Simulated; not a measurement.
# C₃H₈Cl₂GaN: a spread of methods and bases, part 2 of 2

Gaussian basis; the settings change from run to run.

### 7 r2SCAN50/pcseg-2

Set apart from the defaults: charge +1, multiplicity 2, a grid of angular degree 23.

in.yaml

```yaml
crystal:
  periodic: [false, false, false]
  atoms:
    - {symbol: C, position_ang: [-1.539491, -0.708695, -0.337619]}
    - {symbol: C, position_ang: [-0.284887, -0.144398, 0.312752]}
    - {symbol: C, position_ang: [0.388668, -1.175184, 1.206743]}
    - {symbol: N, position_ang: [0.639605, 0.361488, -0.688604]}
    - {symbol: Ga, position_ang: [1.203079, 2.050251, -0.884476]}
    - {symbol: Cl, position_ang: [0.508062, 3.564818, 0.438270]}
    - {symbol: Cl, position_ang: [2.566105, 2.578415, -2.428067]}
    - {symbol: H, position_ang: [-2.033231, 0.048613, -0.949180]}
    - {symbol: H, position_ang: [-1.287529, -1.555534, -0.983908]}
    - {symbol: H, position_ang: [-2.247649, -1.062816, 0.415526]}
    - {symbol: H, position_ang: [-0.576841, 0.708830, 0.934990]}
    - {symbol: H, position_ang: [1.267523, -0.749945, 1.694661]}
    - {symbol: H, position_ang: [-0.296881, -1.534766, 1.978004]}
    - {symbol: H, position_ang: [0.712164, -2.039391, 0.617837]}
    - {symbol: H, position_ang: [0.981295, -0.341665, -1.326940]}
basis:
  gaussian: {orbitals: pcseg-2, final_grid: {core_spheres: 8, valence_spheres: 7, degree: 23}}
total_charge: 1
magnetization: {spin_polarized: true, initial_magnetization: 1}
hamiltonian: {xc: {name: r2SCAN50}}
output: {forces: true}
```

The run is started by

```console
dft run in.yaml --threads 2 --pin off --events-out ev --progress --plain --max-ram 32768MiB --backend cuda --devices 0, --max-vram 18GiB
```

The log of the run (excerpt; [...] marks lines left out):

```text
Functional definition: r2SCAN50
  name "r2SCAN50"
  cite "Bursch, Neugebauer, Ehlert & Grimme, J. Chem. Phys. 156, 134105 (2022) doi:10.1063/5.0086040"
  cite "Furness, Kaplan, Ning, Perdew & Sun, J. Phys. Chem. Lett. 11, 8208 (2020) doi:10.1021/acs.jpclett.0c02405"
  cite "Furness, Kaplan, Ning, Perdew & Sun, J. Phys. Chem. Lett. 11, 9248 (2020) doi:10.1021/acs.jpclett.0c03077"
  parent r2scan
[...]
2207 factors; their error is unknown
[...]
mean field -82145.95846313 eV, -3018.8082929897 hartree, gradient 6.9e-5 eV, S^2 0.759274; 0 other end points of the search recorded, 0 dependent functions left out
[...]
reference -82145.95847594 eV, -3018.8082934601 hartree; 49, 48 occupied and 294, 295 virtual orbitals, 2207 factors
Total energy: -82145.95847594 eV, -3018.8082934601 hartree
Atom 0 at    -1.539491    -0.708695    -0.337619 Å, force    -0.122392    -0.192578    -0.976063 eV/Å
[...]
Atom 5 at     0.508062     3.564818     0.438270 Å, force     0.208094    -1.047393    -0.574283 eV/Å
Atom 6 at     2.566105     2.578415    -2.428067 Å, force    -0.762862    -0.607336     0.770413 eV/Å
Atom 7 at    -2.033231     0.048613    -0.949180 Å, force     0.072768    -0.273535     0.237528 eV/Å
Atom 8 at    -1.287529    -1.555534    -0.983908 Å, force    -0.121876     0.254760     0.248181 eV/Å
Atom 9 at    -2.247649    -1.062816     0.415526 Å, force     0.482950     0.273545    -0.107985 eV/Å
Atom 10 at    -0.576841     0.708830     0.934990 Å, force     0.212947    -0.219187    -0.332586 eV/Å
Atom 11 at     1.267523    -0.749945     1.694661 Å, force    -0.314158    -0.179813    -0.072789 eV/Å
Atom 12 at    -0.296881    -1.534766     1.978004 Å, force     0.094598     0.367371    -0.419038 eV/Å
Atom 13 at     0.712164    -2.039391     0.617837 Å, force    -0.139795     0.259392     0.233416 eV/Å
Atom 14 at     0.981295    -0.341665    -1.326940 Å, force    -0.027348    -0.275936    -0.048234 eV/Å
Dipole moment:    -0.528146    -1.462116     0.219859 e Å
```

Run time: 11 s. Hardware: 1 × H100 (card shared with other runs) with 2 threads of AMD EPYC 7R13, shared host; peak host memory 1.1 GiB.

Largest force 4.610 eV/Å, ⟨S²⟩ 0.759.

### 8 r2SCAN50/def2-mTZVPP

Set apart from the defaults: atoms shaken by 0.03 Å, density fitting with def2-universal-jkfit.

in.yaml

```yaml
crystal:
  periodic: [false, false, false]
  atoms:
    - {symbol: C, position_ang: [-1.557563, -0.678295, -0.345210]}
    - {symbol: C, position_ang: [-0.334731, -0.143706, 0.285639]}
    - {symbol: C, position_ang: [0.380791, -1.182423, 1.213663]}
    - {symbol: N, position_ang: [0.660303, 0.361016, -0.706323]}
    - {symbol: Ga, position_ang: [1.221159, 2.045749, -0.912867]}
    - {symbol: Cl, position_ang: [0.480616, 3.545880, 0.445949]}
    - {symbol: Cl, position_ang: [2.529413, 2.553683, -2.446558]}
    - {symbol: H, position_ang: [-2.029936, 0.040329, -0.971102]}
    - {symbol: H, position_ang: [-1.291585, -1.529347, -0.964919]}
    - {symbol: H, position_ang: [-2.298717, -1.033024, 0.404358]}
    - {symbol: H, position_ang: [-0.542110, 0.722254, 0.915174]}
    - {symbol: H, position_ang: [1.246124, -0.719086, 1.695276]}
    - {symbol: H, position_ang: [-0.318580, -1.484216, 1.958322]}
    - {symbol: H, position_ang: [0.707193, -1.990128, 0.647132]}
    - {symbol: H, position_ang: [0.954998, -0.331549, -1.300868]}
basis:
  gaussian: {orbitals: def2-mTZVPP, fitting: {mean_field: def2-universal-jkfit}}
hamiltonian: {xc: {name: r2SCAN50}}
output: {forces: true}
```

The run is started by

```console
dft run in.yaml --threads 2 --pin off --events-out ev --progress --plain --max-ram 32768MiB --backend cpu
```

The log of the run (excerpt; [...] marks lines left out):

```text
Functional definition: r2SCAN50
  name "r2SCAN50"
  cite "Bursch, Neugebauer, Ehlert & Grimme, J. Chem. Phys. 156, 134105 (2022) doi:10.1063/5.0086040"
  cite "Furness, Kaplan, Ning, Perdew & Sun, J. Phys. Chem. Lett. 11, 8208 (2020) doi:10.1021/acs.jpclett.0c02405"
  cite "Furness, Kaplan, Ning, Perdew & Sun, J. Phys. Chem. Lett. 11, 9248 (2020) doi:10.1021/acs.jpclett.0c03077"
  parent r2scan
[...]
968 factors; integrals over basis functions are off by at most 4.0e-1 eV
[...]
mean field -82153.57314729 eV, -3019.0881274711 hartree, gradient 3.7e-5 eV, S^2 0.000000; 0 other end points of the search recorded, 0 dependent functions left out
[...]
reference -82153.57315491 eV, -3019.0881277510 hartree; 49, 49 occupied and 162, 162 virtual orbitals, 968 factors
Total energy: -82153.57315491 eV, -3019.0881277510 hartree
[...]
Atom 5 at     0.480616     3.545880     0.445949 Å, force     0.225405    -0.343605    -0.353766 eV/Å
Atom 6 at     2.529413     2.553683    -2.446558 Å, force     0.483042     0.237050    -0.496912 eV/Å
Atom 7 at    -2.029936     0.040329    -0.971102 Å, force    -0.321174     0.546879    -0.385241 eV/Å
Atom 8 at    -1.291585    -1.529347    -0.964919 Å, force    -0.118301    -0.085169    -0.043873 eV/Å
Atom 9 at    -2.298717    -1.033024     0.404358 Å, force     0.663402     0.319908    -0.534818 eV/Å
Atom 10 at    -0.542110     0.722254     0.915174 Å, force    -0.319662    -0.179425    -0.107836 eV/Å
Atom 11 at     1.246124    -0.719086     1.695276 Å, force    -0.339451    -0.124346    -0.177191 eV/Å
Atom 12 at    -0.318580    -1.484216     1.958322 Å, force    -0.298847    -0.463552     0.540338 eV/Å
Atom 13 at     0.707193    -1.990128     0.647132 Å, force     0.480164    -1.528895    -0.870260 eV/Å
Atom 14 at     0.954998    -0.331549    -1.300868 Å, force     0.812387    -1.543793    -1.511705 eV/Å
Dipole moment:    -0.179685    -0.557743     0.034239 e Å
```

It took 10 s on 2 threads of AMD EPYC 7R13, shared host; peak memory 0.76 GiB.

Largest force 2.936 eV/Å, dipole 2.82 D.

### 9 B3LYP/6-31G*

Options: high accuracy.

in.yaml

```yaml
crystal:
  periodic: [false, false, false]
  atoms:
    - {symbol: C, position_ang: [-1.539491, -0.708695, -0.337619]}
    - {symbol: C, position_ang: [-0.284887, -0.144398, 0.312752]}
    - {symbol: C, position_ang: [0.388668, -1.175184, 1.206743]}
    - {symbol: N, position_ang: [0.639605, 0.361488, -0.688604]}
    - {symbol: Ga, position_ang: [1.203079, 2.050251, -0.884476]}
    - {symbol: Cl, position_ang: [0.508062, 3.564818, 0.438270]}
    - {symbol: Cl, position_ang: [2.566105, 2.578415, -2.428067]}
    - {symbol: H, position_ang: [-2.033231, 0.048613, -0.949180]}
    - {symbol: H, position_ang: [-1.287529, -1.555534, -0.983908]}
    - {symbol: H, position_ang: [-2.247649, -1.062816, 0.415526]}
    - {symbol: H, position_ang: [-0.576841, 0.708830, 0.934990]}
    - {symbol: H, position_ang: [1.267523, -0.749945, 1.694661]}
    - {symbol: H, position_ang: [-0.296881, -1.534766, 1.978004]}
    - {symbol: H, position_ang: [0.712164, -2.039391, 0.617837]}
    - {symbol: H, position_ang: [0.981295, -0.341665, -1.326940]}
basis:
  gaussian: {orbitals: "6-31G*"}
hamiltonian: {xc: {name: B3LYP}}
accuracy: high
output: {forces: true}
```

Launched as before.

The log of the run (excerpt; [...] marks lines left out):

```text
Functional definition: B3LYP
  name "B3LYP"
  cite "Stephens, Devlin, Chabalowski & Frisch, J. Phys. Chem. 98, 11623 (1994) doi:10.1021/j100096a001"
  cite "Becke, Phys. Rev. A 38, 3098 (1988) doi:10.1103/PhysRevA.38.3098"
  cite "Lee, Yang & Parr, Phys. Rev. B 37, 785 (1988) doi:10.1103/PhysRevB.37.785"
  cite "Vosko, Wilk & Nusair, Can. J. Phys. 58, 1200 (1980) doi:10.1139/p80-159"
[...]
3348 factors; integrals over basis functions are off by at most 3.8e-8 eV
[...]
mean field -82152.36896304 eV, -3019.0438745160 hartree, gradient 1.6e-8 eV, S^2 0.000000; 0 other end points of the search recorded, 0 dependent functions left out
[...]
reference -82152.36901271 eV, -3019.0438763415 hartree; 49, 49 occupied and 100, 100 virtual orbitals, 3348 factors
Total energy: -82152.36901271 eV, -3019.0438763415 hartree
[...]
Atom 5 at     0.508062     3.564818     0.438270 Å, force    -0.141750     0.356679     0.284506 eV/Å
Atom 6 at     2.566105     2.578415    -2.428067 Å, force     0.310326     0.124292    -0.349799 eV/Å
Atom 7 at    -2.033231     0.048613    -0.949180 Å, force    -0.070282     0.069362    -0.072946 eV/Å
Atom 8 at    -1.287529    -1.555534    -0.983908 Å, force    -0.005515    -0.098035    -0.079104 eV/Å
Atom 9 at    -2.247649    -1.062816     0.415526 Å, force    -0.086807    -0.043065     0.070018 eV/Å
Atom 10 at    -0.576841     0.708830     0.934990 Å, force    -0.013908     0.053519     0.033567 eV/Å
Atom 11 at     1.267523    -0.749945     1.694661 Å, force     0.101277     0.027955     0.064120 eV/Å
Atom 12 at    -0.296881    -1.534766     1.978004 Å, force    -0.062918    -0.048780     0.089158 eV/Å
Atom 13 at     0.712164    -2.039391     0.617837 Å, force     0.047685    -0.110578    -0.036885 eV/Å
Atom 14 at     0.981295    -0.341665    -1.326940 Å, force     0.113888    -0.152741    -0.188247 eV/Å
Dipole moment:    -0.223445    -0.621334     0.092206 e Å
```

Wall time 20 s (2 threads of AMD EPYC 7R13, shared host); peak memory 0.94 GiB.

Largest force 0.484 eV/Å, dipole 3.20 D.

### 10 r2SCAN50/cc-pVDZ

Changes to in.yaml since step 9:

```diff
@@ -19,5 +19,3 @@
 basis:
-  gaussian: {orbitals: "6-31G*"}
-hamiltonian: {xc: {name: B3LYP}}
-accuracy: high
-output: {forces: true}
+  gaussian: {orbitals: cc-pVDZ}
+hamiltonian: {xc: {name: r2SCAN50}}
```

Same command.

The log of the run (excerpt; [...] marks lines left out):

```text
Functional definition: r2SCAN50
  name "r2SCAN50"
  cite "Bursch, Neugebauer, Ehlert & Grimme, J. Chem. Phys. 156, 134105 (2022) doi:10.1063/5.0086040"
  cite "Furness, Kaplan, Ning, Perdew & Sun, J. Phys. Chem. Lett. 11, 8208 (2020) doi:10.1021/acs.jpclett.0c02405"
  cite "Furness, Kaplan, Ning, Perdew & Sun, J. Phys. Chem. Lett. 11, 9248 (2020) doi:10.1021/acs.jpclett.0c03077"
  parent r2scan
[...]
1586 factors; integrals over basis functions are off by at most 1.1e-3 eV
[...]
mean field -82151.36773428 eV, -3019.0070800378 hartree, gradient 2.3e-5 eV, S^2 0.000000; 0 other end points of the search recorded, 0 dependent functions left out
reference -82151.36774198 eV, -3019.0070803209 hartree; 49, 49 occupied and 110, 110 virtual orbitals, 1586 factors
Total energy: -82151.36774198 eV, -3019.0070803209 hartree
```

Wall time 11 s (2 threads of AMD EPYC 7R13, shared host); peak memory 0.76 GiB.

### 11 All runs side by side

| level | charge | multiplicity | geometry | functions | energy (eV) | time |
| --- | --- | --- | --- | --- | --- | --- |
| r2SCAN0/def2-TZVPP | 0 | 1 | shaken | 368 | -82144.120 | 15 s |
| r2SCAN0/pcseg-2 | 0 | 1 | relaxed | 343 | -82156.422 | 12 s |
| r2SCAN/def2-mTZVPP | 0 | 1 | relaxed | 211 | -82152.112 | 13 s |
| PBE0/def2-SVP | 1 | 2 | relaxed | 164 | -82111.443 | 10 s |
| BHLYP/aug-cc-pVDZ | 0 | 1 | scaled, point charge | 254 | -82154.998 | 64 s |
| r2SCAN50/pcseg-2 | 1 | 2 | relaxed | 343 | -82145.958 | 11 s |
| r2SCAN50/def2-mTZVPP | 0 | 1 | shaken | 211 | -82153.573 | 10 s |
| B3LYP/6-31G* | 0 | 1 | relaxed | 149 | -82152.369 | 20 s |
| r2SCAN50/cc-pVDZ | 0 | 1 | relaxed | 159 | -82151.368 | 11 s |

### 12 Outcome

This closing draws on all 2 parts.

```
                                         quantity                    value
                                             runs                        9
                                         quickest      PBE0/def2-SVP, 10 s
                                          slowest  BHLYP/aug-cc-pVDZ, 64 s
spread of total energies, same state and geometry                   5.1 eV
                  dipole, same state and geometry           2.94 to 3.20 D
```

In words: BHLYP/aug-cc-pVDZ took 6 times as long as PBE0/def2-SVP. The jobs differ in tasks and options as well as level. Total energies at one charge and spin differ by 5 eV between levels, so only differences within one level mean anything. At the PBE0-D4/def2-TZVP geometry and in the same state, runs without warnings or point charges leave forces up to 0.48 eV/Å (B3LYP/6-31G*), against 2.9 eV/Å where the atoms were moved. At that geometry and state the dipole changes by 9 % between the lowest and highest value.
